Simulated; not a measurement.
# AlHgF4: a trial structure relaxed, part 2 of 3

The task: take a trial cell of AlHgF4 to zero force and stress.

DFT PBE, scalar-relativistic, plane waves, PAW. Earlier steps stand in the parts before.

### Step 5. Relaxation on the finer mesh

The end of the coarse run is made exact in the group found at a tolerance of 0.06 Å and reduced to its primitive cell.

The input, input.yaml:

```yaml
crystal:
  lattice:
    - [3.3728153568, 0.0, 0.0]
    - [0.0, 3.3728153568, 0.0]
    - [0.0, 0.0, 6.5303813371]
  atoms:
    - { symbol: Al, position: [0.0, 0.0, 0.0] }
    - { symbol: Hg, position: [0.5, 0.5, 0.5] }
    - { symbol: F, position: [0.5, 0.0, 0.8282451823] }
    - { symbol: F, position: [0.0, 0.5, 0.1717548177] }
    - { symbol: F, position: [0.5, 0.0, 0.1717548177] }
    - { symbol: F, position: [0.0, 0.5, 0.8282451823] }
basis:
  ecutwfc: 420
kpoints:
  mp_grid: { grid: [12, 12, 6] }
hamiltonian:
  xc: pbe
scf:
  occupations: { method: gaussian, width: 0.1 }
output:
  forces: true
  stress: true
  eigenvalues: true
  write_density: true
  write_potential: true
  elf: true
  volumetric_format: npy
relax:
  adjacent_minimum: "off"
  f_tol: 0.01
  max_steps: 80
  cell: { stress_tol: 0.05 }
```

On the command line:

```bash
dft run input.yaml --threads 1 --pin off --max-ram 2048MiB --backend cpu --events-out ev --progress --plain --runs-dir out
```

What it wrote:

```text
Warning: RAYON_NUM_THREADS=1 ignored (pool sized by the plan → 1); use --threads N
Engine: dft, aarch64-unknown-linux-gnu
Pseudopotentials: kind: paw
Pseudopotential: Al, paw, valence charge 3, recommended cutoff 420 eV (normal), Al.paw
Pseudopotential: Hg, paw, valence charge 20, recommended cutoff 420 eV (normal), Hg.paw
Pseudopotential: F, paw, valence charge 7, recommended cutoff 420 eV (normal), F.paw
Functional definition: PBE
  parameter kappa = 0.804
  parameter beta = 0.06672455060314922
  exchange = pbe_x(kappa = kappa, mu = beta*pi^2/3)
  correlation = pbe_c(beta = beta)
Crystal: 6 atoms, lattice volume = 74.289 Å³
Basis set: ecut = 420 eV, 1485 PW (Γ), exchange–correlation on 48×48×90 points (8 copies of the dense FFT grid, shifted against one another)
Bands: 32, of which v1, the nominal top of the filled ones, is band 26 counted from 1 (25 counted from 0)
Symmetry: 16 space group operations
Space group: P4/mmm (ITA 123), of the structure as read, at distance tolerance 4.2e-5 Å
k-points: 112 of 864
Non-local potential: Al, projectors of the file, l = 0: 2, l = 1: 2, l = 2: 1
Non-local potential: Hg, projectors of the file, l = 0: 3, l = 1: 2, l = 2: 2, l = 3: 1
Non-local potential: F, projectors of the file, l = 0: 2, l = 1: 2, l = 2: 1
PAW form: soft (Blöchl's): semilocal exchange-correlation on the pseudo side does not see the compensation charge
PAW one-centre angular grid: Al, 110 points (default); XC on 64 Gauss nodes
PAW one-centre angular grid: Hg, 590 points (default); XC on 64 Gauss nodes
PAW one-centre angular grid: F, 110 points (default); XC on 64 Gauss nodes
Initial density: superposition of atomic densities (neutral atoms: chi_scale 0, normalization atom), corrected by the library's trained network
Initial wavefunctions: pseudopotential atomic-orbital guess
Functional: x = pbe(κ = 0.804, μ = 0.2195149727645171), c = pbe(β = 0.06672455060314922)
SCF iter   1: F=—  HF=-17586.648887 eV  |F-HF|=—  |Δ(HF+E_count)|=         —  Δρ=4.08e-3  dr2=2.07e-2  ethr=1.77e-3  ⟨swp⟩=5.8  Hψ=14478  notcnv=0  defer=20
preconditioner: auto → LDOS  [metal: Δε(μ)=0.021 eV  Ē_g=15.739 eV  σ=0.100 eV  W_gap=0.12  n_scr=16 (ndim 8)  ℏωp=28.3 eV  f_vac=0.060  D(μ)=1.03/eV (n_scr^D=2)  β→1.0]
SCF iter   2: F=—  HF=-17586.645457 eV  |F-HF|=—  |Δ(HF+E_count)|=   3.43e-3  Δρ=1.94e-3  dr2=1.88e-3  ethr=4.06e-5  ⟨swp⟩=2.4  Hψ=6722  notcnv=0  defer=36
SCF iter   3: F=—  HF=-17586.645103 eV  |F-HF|=—  |Δ(HF+E_count)|=   3.54e-4  Δρ=1.14e-3  dr2=9.36e-4  ethr=3.68e-6  ⟨swp⟩=2.0  Hψ=6114  notcnv=0  defer=36
SCF iter   4: F=—  HF=-17586.644822 eV  |F-HF|=—  |Δ(HF+E_count)|=   2.81e-4  Δρ=2.19e-4  dr2=4.53e-5  ethr=1.84e-6  ⟨swp⟩=2.0  Hψ=5944  notcnv=0  defer=36
SCF iter   5: F=—  HF=-17586.644523 eV  |F-HF|=—  |Δ(HF+E_count)|=   3.00e-4  Δρ=5.93e-5  dr2=2.46e-6  ethr=8.87e-8  ⟨swp⟩=2.0  Hψ=5321  notcnv=0  defer=36
SCF iter   6: F=-17586.644522 eV  HF=-17586.644522 eV  |F-HF|=4.38e-8  |Δ(HF+E_count)|=   2.00e-7  Δρ=1.30e-5  dr2=8.18e-8  ethr=1.96e-10  ⟨swp⟩=10.6  Hψ=26727  notcnv=0
SCF 1 converged in 6 iterations: F = -17586.644522 eV  dr2 = 8.18e-8
relax step   1: F+E_penalty+E_count = -17586.64452236 eV  Δ(F+E_penalty+E_count) = +0.000e0 eV  max|allowed force component| = 1.300e-2 eV/Å  Δτ_max = 0.0000 Å  P = +0.194 GPa  Ω = 74.289 Å³  (6 SCF iters, dr2 threshold 1.00e-7 eV, accepted)
Crystal: 6 atoms, lattice volume = 74.467 Å³
Initial density: handed on by an earlier stage of this run
Initial wavefunctions: those handed on with the density
iter 1 solved again at ethr=2.09e-7 eV; its pass at ethr=3.10e-3 eV (dr2=1.07e-4 eV) is discarded
SCF iter   1: F=—  HF=-17586.644251 eV  |F-HF|=—  |Δ(HF+E_count)|=         —  Δρ=3.59e-4  dr2=8.66e-5  ethr=2.09e-7  ⟨swp⟩=2.1  Hψ=16023  notcnv=0
preconditioner: auto → LDOS  [metal: Δε(μ)=0.004 eV  Ē_g=15.705 eV  σ=0.100 eV  W_gap=0.02  n_scr=16 (ndim 8)  ℏωp=28.2 eV  f_vac=0.061  D(μ)=1.06/eV (n_scr^D=2)  β→1.0]
SCF iter   2: F=—  HF=-17586.643927 eV  |F-HF|=—  |Δ(HF+E_count)|=   3.24e-4  Δρ=1.75e-4  dr2=1.92e-5  ethr=1.70e-7  ⟨swp⟩=2.0  Hψ=5537  notcnv=0
SCF iter   3: F=—  HF=-17586.643923 eV  |F-HF|=—  |Δ(HF+E_count)|=   3.79e-6  Δρ=8.44e-5  dr2=6.07e-6  ethr=3.76e-8  ⟨swp⟩=2.0  Hψ=6345  notcnv=0
SCF iter   4: F=—  HF=-17586.643921 eV  |F-HF|=—  |Δ(HF+E_count)|=   1.75e-6  Δρ=2.72e-5  dr2=7.65e-7  ethr=1.19e-8  ⟨swp⟩=2.0  Hψ=5048  notcnv=0
SCF iter   5: F=-17586.643921 eV  HF=-17586.643921 eV  |F-HF|=6.84e-8  |Δ(HF+E_count)|=   2.34e-7  Δρ=1.01e-5  dr2=8.05e-8  ethr=4.51e-10  ⟨swp⟩=9.1  Hψ=23465  notcnv=0
SCF 2 converged in 5 iterations: F = -17586.643921 eV  dr2 = 8.05e-8
relax step   2: F+E_penalty+E_count = -17586.64392113 eV  Δ(F+E_penalty+E_count) = +6.012e-4 eV  max|allowed force component| = 2.031e-2 eV/Å  Δτ_max = 0.0020 Å  P = +0.008 GPa  Ω = 74.467 Å³  energy of the carried Pulay correction = -7.130e-4 eV  (5 SCF iters, dr2 threshold 2.30e-7 eV, accepted)
Crystal: 6 atoms, lattice volume = 74.420 Å³
iter 1 solved again at ethr=2.07e-8 eV; its pass at ethr=3.10e-3 eV (dr2=1.05e-5 eV) is discarded
SCF iter   1: F=—  HF=-17586.644453 eV  |F-HF|=—  |Δ(HF+E_count)|=         —  Δρ=1.64e-4  dr2=9.22e-6  ethr=2.07e-8  ⟨swp⟩=2.2  Hψ=15293  notcnv=0
preconditioner: auto → LDOS  [metal: Δε(μ)=0.003 eV  Ē_g=15.707 eV  σ=0.100 eV  W_gap=0.02  n_scr=16 (ndim 8)  ℏωp=28.2 eV  f_vac=0.061  D(μ)=1.06/eV (n_scr^D=2)  β→1.0]
SCF iter   2: F=—  HF=-17586.644155 eV  |F-HF|=—  |Δ(HF+E_count)|=   2.98e-4  Δρ=5.83e-5  dr2=2.69e-6  ethr=1.81e-8  ⟨swp⟩=2.0  Hψ=5994  notcnv=0
SCF iter   3: F=—  HF=-17586.644154 eV  |F-HF|=—  |Δ(HF+E_count)|=   7.49e-7  Δρ=3.05e-5  dr2=6.37e-7  ethr=5.27e-9  ⟨swp⟩=2.0  Hψ=6329  notcnv=0
SCF iter   4: F=—  HF=-17586.644154 eV  |F-HF|=—  |Δ(HF+E_count)|=   1.57e-7  Δρ=9.40e-6  dr2=7.61e-8  ethr=1.25e-9  ⟨swp⟩=2.3  Hψ=5402  notcnv=0
SCF iter   5: F=-17586.644154 eV  HF=-17586.644154 eV  |F-HF|=8.55e-9  |Δ(HF+E_count)|=   2.40e-8  Δρ=4.73e-6  dr2=1.10e-8  ethr=5.05e-11  ⟨swp⟩=7.0  Hψ=19447  notcnv=0
SCF 3 converged in 5 iterations: F = -17586.644154 eV  dr2 = 1.10e-8
relax step   3: F+E_penalty+E_count = -17586.64415373 eV  Δ(F+E_penalty+E_count) = -2.326e-4 eV  max|allowed force component| = 4.827e-3 eV/Å  Δτ_max = 0.0011 Å  P = +0.038 GPa  Ω = 74.420 Å³  energy of the carried Pulay correction = -5.279e-4 eV  (5 SCF iters, dr2 threshold 2.58e-8 eV, accepted)
Initial wavefunctions: pseudopotential atomic-orbital guess (no wavefunctions were taken with the density)
iter 1 solved again at ethr=1.03e-7 eV; its pass at ethr=3.10e-3 eV (dr2=5.25e-5 eV) is discarded
SCF iter   1: F=—  HF=-17586.644930 eV  |F-HF|=—  |Δ(HF+E_count)|=         —  Δρ=7.22e-5  dr2=1.43e-7  ethr=1.03e-7  ⟨swp⟩=3.0  Hψ=23312  notcnv=0
preconditioner: auto → LDOS  [metal: Δε(μ)=0.004 eV  Ē_g=15.707 eV  σ=0.100 eV  W_gap=0.02  n_scr=16 (ndim 8)  ℏωp=28.2 eV  f_vac=0.061  D(μ)=1.06/eV (n_scr^D=2)  β→1.0]
SCF iter   2: F=—  HF=-17586.644708 eV  |F-HF|=—  |Δ(HF+E_count)|=   2.22e-4  Δρ=1.96e-5  dr2=1.78e-7  ethr=2.80e-10  ⟨swp⟩=2.4  Hψ=6049  notcnv=0
SCF iter   3: F=—  HF=-17586.644708 eV  |F-HF|=—  |Δ(HF+E_count)|=   2.88e-8  Δρ=6.05e-6  dr2=1.42e-8  ethr=2.80e-10  ⟨swp⟩=2.0  Hψ=5992  notcnv=0
SCF iter   4: F=—  HF=-17586.644708 eV  |F-HF|=—  |Δ(HF+E_count)|=   2.00e-9  Δρ=1.17e-6  dr2=6.12e-10  ethr=2.78e-11  ⟨swp⟩=2.0  Hψ=5888  notcnv=0
SCF iter   5: F=—  HF=-17586.644708 eV  |F-HF|=—  |Δ(HF+E_count)|=  3.71e-10  Δρ=5.64e-7  dr2=2.12e-10  ethr=1.20e-12  ⟨swp⟩=2.0  Hψ=6217  notcnv=0
SCF iter   6: F=-17586.644708 eV  HF=-17586.644708 eV  |F-HF|=7.28e-12  |Δ(HF+E_count)|=  4.37e-11  Δρ=1.03e-7  dr2=1.30e-11  ethr=1.00e-12  ⟨swp⟩=4.1  Hψ=16097  notcnv=0
SCF 4 converged in 6 iterations: F = -17586.644708 eV  dr2 = 1.30e-11
relax step   4: F+E_penalty+E_count = -17586.64470801 eV  Δ(F+E_penalty+E_count) = -5.543e-4 eV  max|allowed force component| = 4.824e-3 eV/Å  Δτ_max = 0.0000 Å  P = +0.054 GPa  Ω = 74.420 Å³  stress off target by 6.65e-2 GPa  SCF on the basis re-selected at this cell (its energy is not comparable with the rows above)  (6 SCF iters)
basis re-selected at this cell: Δ(F+E_penalty+E_count) = -5.543e-4 eV, ΔP = +0.016 GPa vs the last step (what re-selecting the basis moved, of the pressure what is left beyond the Pulay correction that the steps carried, after the strain that the cell walked since its last selection, with what the two solves' SCF thresholds leave and, on support functions, any second-order correction that the steps lacked; it is no measure of the basis error at this ecutwfc). This SCF's stress stands 6.65e-2 GPa from its target on what of the cell is left free (relax.cell.stress_tol is 5.00e-2 GPa) and its largest allowed force component is 4.82e-3 eV/Å (relax.f_tol is 1.00e-2 eV/Å): not within both, so this SCF does not close the relaxation
Crystal: 6 atoms, lattice volume = 74.462 Å³
iter 1 solved again at ethr=1.84e-8 eV; its pass at ethr=3.10e-3 eV (dr2=9.41e-6 eV) is discarded
SCF iter   1: F=—  HF=-17586.644843 eV  |F-HF|=—  |Δ(HF+E_count)|=         —  Δρ=6.85e-5  dr2=7.99e-6  ethr=1.84e-8  ⟨swp⟩=2.4  Hψ=15267  notcnv=0
preconditioner: auto → LDOS  [metal: Δε(μ)=0.005 eV  Ē_g=15.702 eV  σ=0.100 eV  W_gap=0.03  n_scr=16 (ndim 8)  ℏωp=28.2 eV  f_vac=0.062  D(μ)=1.06/eV (n_scr^D=2)  β→1.0]
SCF iter   2: F=—  HF=-17586.644547 eV  |F-HF|=—  |Δ(HF+E_count)|=   2.96e-4  Δρ=8.18e-5  dr2=3.01e-6  ethr=1.57e-8  ⟨swp⟩=2.0  Hψ=5994  notcnv=0
SCF iter   3: F=—  HF=-17586.644546 eV  |F-HF|=—  |Δ(HF+E_count)|=   6.76e-7  Δρ=2.59e-5  dr2=6.47e-7  ethr=5.91e-9  ⟨swp⟩=2.0  Hψ=5920  notcnv=0
SCF iter   4: F=—  HF=-17586.644546 eV  |F-HF|=—  |Δ(HF+E_count)|=   1.74e-7  Δρ=7.15e-6  dr2=9.78e-8  ethr=1.27e-9  ⟨swp⟩=2.5  Hψ=5837  notcnv=0
SCF iter   5: F=-17586.644546 eV  HF=-17586.644546 eV  |F-HF|=1.78e-9  |Δ(HF+E_count)|=   2.89e-8  Δρ=1.79e-6  dr2=3.19e-9  ethr=2.17e-11  ⟨swp⟩=5.7  Hψ=20139  notcnv=0
SCF 5 converged in 5 iterations: F = -17586.644546 eV  dr2 = 3.19e-9
relax step   5: F+E_penalty+E_count = -17586.64454601 eV  Δ(F+E_penalty+E_count) = +1.620e-4 eV  max|allowed force component| = 1.545e-3 eV/Å  Δτ_max = 0.0003 Å  P = -0.015 GPa  Ω = 74.462 Å³  energy of the carried Pulay correction = -1.702e-4 eV  (5 SCF iters, dr2 threshold 1.11e-8 eV, accepted)
Crystal: 6 atoms, lattice volume = 74.451 Å³
iter 1 solved again at ethr=2.80e-9 eV; its pass at ethr=3.10e-3 eV (dr2=1.43e-6 eV) is discarded
SCF iter   1: F=—  HF=-17586.644886 eV  |F-HF|=—  |Δ(HF+E_count)|=         —  Δρ=3.30e-5  dr2=1.16e-6  ethr=2.80e-9  ⟨swp⟩=2.0  Hψ=16112  notcnv=0
preconditioner: auto → LDOS  [metal: Δε(μ)=0.004 eV  Ē_g=15.703 eV  σ=0.100 eV  W_gap=0.02  n_scr=16 (ndim 8)  ℏωp=28.2 eV  f_vac=0.062  D(μ)=1.07/eV (n_scr^D=2)  β→1.0]
SCF iter   2: F=—  HF=-17586.644592 eV  |F-HF|=—  |Δ(HF+E_count)|=   2.94e-4  Δρ=3.26e-5  dr2=5.35e-7  ethr=2.28e-9  ⟨swp⟩=2.0  Hψ=6016  notcnv=0
SCF iter   3: F=—  HF=-17586.644592 eV  |F-HF|=—  |Δ(HF+E_count)|=   1.08e-7  Δρ=1.05e-5  dr2=9.34e-8  ethr=1.05e-9  ⟨swp⟩=2.1  Hψ=5864  notcnv=0
SCF iter   4: F=—  HF=-17586.644592 eV  |F-HF|=—  |Δ(HF+E_count)|=   2.20e-8  Δρ=3.18e-6  dr2=1.32e-8  ethr=1.83e-10  ⟨swp⟩=2.1  Hψ=5257  notcnv=0
SCF iter   5: F=-17586.644592 eV  HF=-17586.644592 eV  |F-HF|=2.76e-10  |Δ(HF+E_count)|=   3.66e-9  Δρ=1.11e-6  dr2=8.53e-10  ethr=1.43e-11  ⟨swp⟩=6.3  Hψ=17279  notcnv=0
SCF 6 converged in 5 iterations: F = -17586.644592 eV  dr2 = 8.53e-10
relax step   6: F+E_penalty+E_count = -17586.64459173 eV  Δ(F+E_penalty+E_count) = -4.572e-5 eV  max|allowed force component| = 1.290e-5 eV/Å  Δτ_max = 0.0001 Å  P = +0.000 GPa  Ω = 74.451 Å³  energy of the carried Pulay correction = -1.272e-4 eV  (5 SCF iters, dr2 threshold 7.31e-9 eV, accepted)
iter 1 solved again at ethr=1.13e-7 eV; its pass at ethr=3.10e-3 eV (dr2=5.77e-5 eV) is discarded
SCF iter   1: F=—  HF=-17586.644978 eV  |F-HF|=—  |Δ(HF+E_count)|=         —  Δρ=1.10e-5  dr2=4.69e-8  ethr=1.13e-7  ⟨swp⟩=3.0  Hψ=23322  notcnv=0
SCF iter   2: F=—  HF=-17586.644685 eV  |F-HF|=—  |Δ(HF+E_count)|=   2.93e-4  Δρ=1.64e-5  dr2=1.46e-7  ethr=9.19e-11  ⟨swp⟩=3.1  Hψ=7392  notcnv=0
SCF iter   3: F=—  HF=-17586.644685 eV  |F-HF|=—  |Δ(HF+E_count)|=   2.81e-8  Δρ=4.81e-6  dr2=8.55e-9  ethr=9.19e-11  ⟨swp⟩=2.0  Hψ=5992  notcnv=0
SCF iter   4: F=—  HF=-17586.644685 eV  |F-HF|=—  |Δ(HF+E_count)|=   8.04e-9  Δρ=3.14e-6  dr2=4.21e-9  ethr=1.68e-11  ⟨swp⟩=1.3  Hψ=3766  notcnv=0
SCF iter   5: F=—  HF=-17586.644685 eV  |F-HF|=—  |Δ(HF+E_count)|=   3.46e-9  Δρ=3.32e-7  dr2=6.75e-11  ethr=8.26e-12  ⟨swp⟩=2.0  Hψ=5990  notcnv=0
SCF iter   6: F=-17586.644685 eV  HF=-17586.644685 eV  |F-HF|=1.09e-11  |Δ(HF+E_count)|=  4.37e-11  Δρ=2.20e-7  dr2=2.43e-11  ethr=1.00e-12  ⟨swp⟩=5.1  Hψ=14712  notcnv=0
SCF 7 converged in 6 iterations: F = -17586.644685 eV  dr2 = 2.43e-11
relax step   7: F+E_penalty+E_count = -17586.64468533 eV  Δ(F+E_penalty+E_count) = -9.360e-5 eV  max|allowed force component| = 1.352e-5 eV/Å  Δτ_max = 0.0000 Å  P = +0.002 GPa  Ω = 74.451 Å³  stress off target by 2.33e-3 GPa  SCF on the basis re-selected at this cell (its energy is not comparable with the rows above)  (6 SCF iters)
basis re-selected at this cell: Δ(F+E_penalty+E_count) = -9.360e-5 eV, ΔP = +0.002 GPa vs the last step (what re-selecting the basis moved, of the pressure what is left beyond the Pulay correction that the steps carried, after the strain that the cell walked since its last selection, with what the two solves' SCF thresholds leave and, on support functions, any second-order correction that the steps lacked; it is no measure of the basis error at this ecutwfc). This SCF's stress stands 2.33e-3 GPa from its target on what of the cell is left free (relax.cell.stress_tol is 5.00e-2 GPa) and its largest allowed force component is 1.35e-5 eV/Å (relax.f_tol is 1.00e-2 eV/Å): within both
SCF converged after 6 iterations
Free energy (F): -17586.644685 eV
Harris-Foulkes:  -17586.644685 eV  (|F-HF|=1.09e-11)
Internal energy: -17586.639359 eV  (E = F + TS)
E sigma→0 (E₀):  -17586.642022 eV
Entropy (-TS):   -0.005327 eV (-0.888 meV/atom)
Fermi energy:    7.374805 eV
--- Per-component energies (eV) ---
  E_band       = -558.481618
  E_kinetic    = 1457.030559
  E_local      = -5028.249193  (includes V_loc(G=0)·N_el)
  E_nonlocal   = 376.443307
  E_hartree    = 2022.951701
  E_xc         = -578.475580
  E_vxc        = -699.431295  (∫ρ·V_xc dr)
  E_paw        = -11214.367184  (= ΣΔE_a)
  E_vpaw       = -710.187203  (= ΣTr[D̂ρ^β])
  E_aug_tail   = 0.008942  (compensation charges beyond the density's cutoff)
  E_ewald      = -4621.981910
  E_smearing   = -0.005327  (= −TS)
  E_closure    = -0.000000  (closes the sum)
  Σ components = -17586.644685   (vs F -17586.644685, Δ=0.00e0)
--- Forces (eV/Å), atoms counted from 1 ---
  atom   1  Al    -0.00000000    -0.00000000     0.00000000
  atom   2  Hg     0.00000000     0.00000000     0.00000000
  atom   3  F      0.00000000     0.00000000    -0.00001352
  atom   4  F      0.00000000     0.00000000     0.00001352
  atom   5  F      0.00000000     0.00000000     0.00001352
  atom   6  F      0.00000000     0.00000000    -0.00001352
  max |Σ_I F_I| component: 3.12e-29 eV/Å
--- Stress (GPa, compression-positive) ---
        0.002327       0.000000       0.000000
        0.000000       0.002327       0.000000
        0.000000       0.000000       0.001122
  P = ⅓ Tr σ = 0.0019 GPa (0.019 kbar)
--- Band table (eV; the first three rows and the last of 112) ---
  k-point 0: bands = ["-106.1451", "-54.6734", "-54.6734", "-54.5393", "-16.4048", "-15.5298", "-14.6808", "-14.0427", "0.0600", "1.0074", "1.5389", "1.5389", "1.5604", "1.7112", "1.7112", "2.1826", "2.8954", "2.8954", "3.2447", "3.7001", "4.9749", "4.9749", "5.0910", "5.2207", "5.4134", "5.4134", "12.3821", "14.0022", "17.1252", "17.5723", "17.5723", "17.8944"]
  k-point 1: bands = ["-106.1451", "-54.6733", "-54.6733", "-54.5393", "-16.4020", "-15.5335", "-14.6801", "-14.0435", "0.1702", "1.0348", "1.4148", "1.4148", "1.5456", "1.8892", "1.8892", "2.1826", "2.8373", "2.8373", "3.1709", "3.2214", "4.9929", "4.9929", "5.1418", "5.3957", "5.3957", "5.7165", "12.0368", "14.3422", "16.8771", "17.6548", "17.6548", "18.0410"]
  k-point 2: bands = ["-106.1451", "-54.6733", "-54.6733", "-54.5393", "-16.3963", "-15.5411", "-14.6788", "-14.0451", "0.4633", "1.0935", "1.2989", "1.2989", "1.4758", "2.1587", "2.1587", "2.1827", "2.5367", "2.6752", "2.6752", "3.0266", "5.0337", "5.0337", "5.2347", "5.3548", "5.3548", "6.4333", "11.4730", "14.9683", "16.3458", "17.8450", "17.8450", "18.3211"]
  k-point 111: bands = ["-106.1448", "-54.6821", "-54.6821", "-54.5380", "-15.4387", "-15.4387", "-14.7428", "-14.7428", "-0.7867", "0.4907", "1.0864", "1.0864", "1.3099", "1.3505", "1.6443", "2.4790", "3.0956", "3.0956", "3.1560", "4.3266", "4.3266", "4.7047", "5.1818", "5.7766", "6.0676", "9.2257", "12.4718", "12.4718", "15.0278", "16.2134", "16.7740", "18.5168"]
--- Relaxed structure (5 steps of the walk, 5 accepted, 2 SCFs on fresh bases) ---
  F+E_penalty+E_count = -17586.64468533 eV   max|allowed force component| = 1.352e-5 eV/Å   (the final SCF, on the basis selected at the relaxed cell)
  cell:  # Å, volume = 74.4510 Å³
    - [3.376810808557406, -2.8972975496370875e-35, 0.0]
    - [-2.8972975496370875e-35, 3.376810808557406, 0.0]
    - [0.0, 0.0, 6.529153093445016]
  atoms:
    - { symbol: Al, position: [4.0195998728926674e-36, 5.1464819181833855e-37, 1.0722404510829142e-20] }
    - { symbol: Hg, position: [0.5, 0.5, 0.49999999999999994] }
    - { symbol: F, position: [0.5, 8.248311877901144e-38, 0.8283242038321974] }
    - { symbol: F, position: [3.810487740776862e-37, 0.5, 0.17167579616780237] }
    - { symbol: F, position: [0.5, 1.173351407983117e-37, 0.17167579616780237] }
    - { symbol: F, position: [3.531671564622457e-37, 0.5, 0.8283242038321974] }
```

Wall time 83 s (1 thread of Arm Neoverse V2, shared host); peak memory 0.48 GiB.

Step by step:

```
step  energy from step 1 (eV/cell)  largest force component (eV/Å)  pressure (GPa)  volume (Å³)
   1                        0.0000                          0.0130            0.19        74.29
   2                        0.0006                          0.0203            0.01        74.47
   3                        0.0004                          0.0048            0.04        74.42
   4                       -0.0002                          0.0048            0.05        74.42
   5                        0.0000                          0.0015           -0.02        74.46
   6                       -0.0001                          0.0000            0.00        74.45
   7                       -0.0002                          0.0000            0.00        74.45
```

Step 1 is the start. Steps 4, 7 each repeat the geometry before them on a plane-wave basis chosen anew, so the energy can jump there without any move.

|  | before | after | change |
| --- | --- | --- | --- |
| a (Å) | 3.373 | 3.377 | +0.1 % |
| b (Å) | 3.373 | 3.377 | +0.1 % |
| c (Å) | 6.530 | 6.529 | 0.0 % |
| volume (Å³/atom) | 12.38 | 12.41 | +0.2 % |
| shortest distance (Å) | 2.025 | 2.027 | +0.1 % |
| space group (0.01 Å) | P4/mmm | P4/mmm | same |

Forces and stress were held to the start's 16 operations: a distortion of lower symmetry was not tested.

Density in a lattice plane of the grid's cell (edges 3.38 and 6.53 Å, at 0.000 of the third edge), which holds Al and F.

Ten even steps from '0' (0.02 e/Å³) to '9' (11.90 e/Å³):
```
000000000000
000012321000
000026962000
000016961000
000001210000
000000000000
000000000000
000000000000
000000000000
000000000000
000000000000
000000000000
000000000000
000000000000
000001210000
000016961000
000026962000
000012321000
000000000000
000000000000
```
Columns run along the first of these edges and rows up along the second, over one cell in 12 and 20 even steps from the bottom left corner. Atoms in the plane (fractional): Al at (0.00, 0.00), F at (0.50, 0.83), F at (0.50, 0.17).

ELF in the same plane.

Values, 12 rows by 6 columns:
```
0.01 0.30 0.72 0.75 0.72 0.30
0.05 0.29 0.79 0.49 0.79 0.29
0.02 0.11 0.71 0.81 0.71 0.11
0.01 0.02 0.13 0.27 0.13 0.02
0.02 0.04 0.07 0.08 0.07 0.04
0.03 0.06 0.10 0.11 0.10 0.06
0.02 0.04 0.07 0.08 0.07 0.04
0.01 0.02 0.13 0.27 0.13 0.02
0.02 0.11 0.71 0.81 0.71 0.11
0.05 0.29 0.79 0.49 0.79 0.29
0.01 0.30 0.72 0.75 0.72 0.30
0.04 0.03 0.11 0.05 0.11 0.03
```
Columns run along the first of these edges and rows up along the second, over one cell in 6 and 12 even steps from the bottom left corner. Atoms in the plane (fractional): Al at (0.00, 0.00), F at (0.50, 0.83), F at (0.50, 0.17).

Both are smooth fields of the valence electrons: close to the nuclei they are not physical.

Outside the cores ELF peaks at 0.83 in the shell around F, 0.5 Å from F.

(Continued in part 3 of 3.)
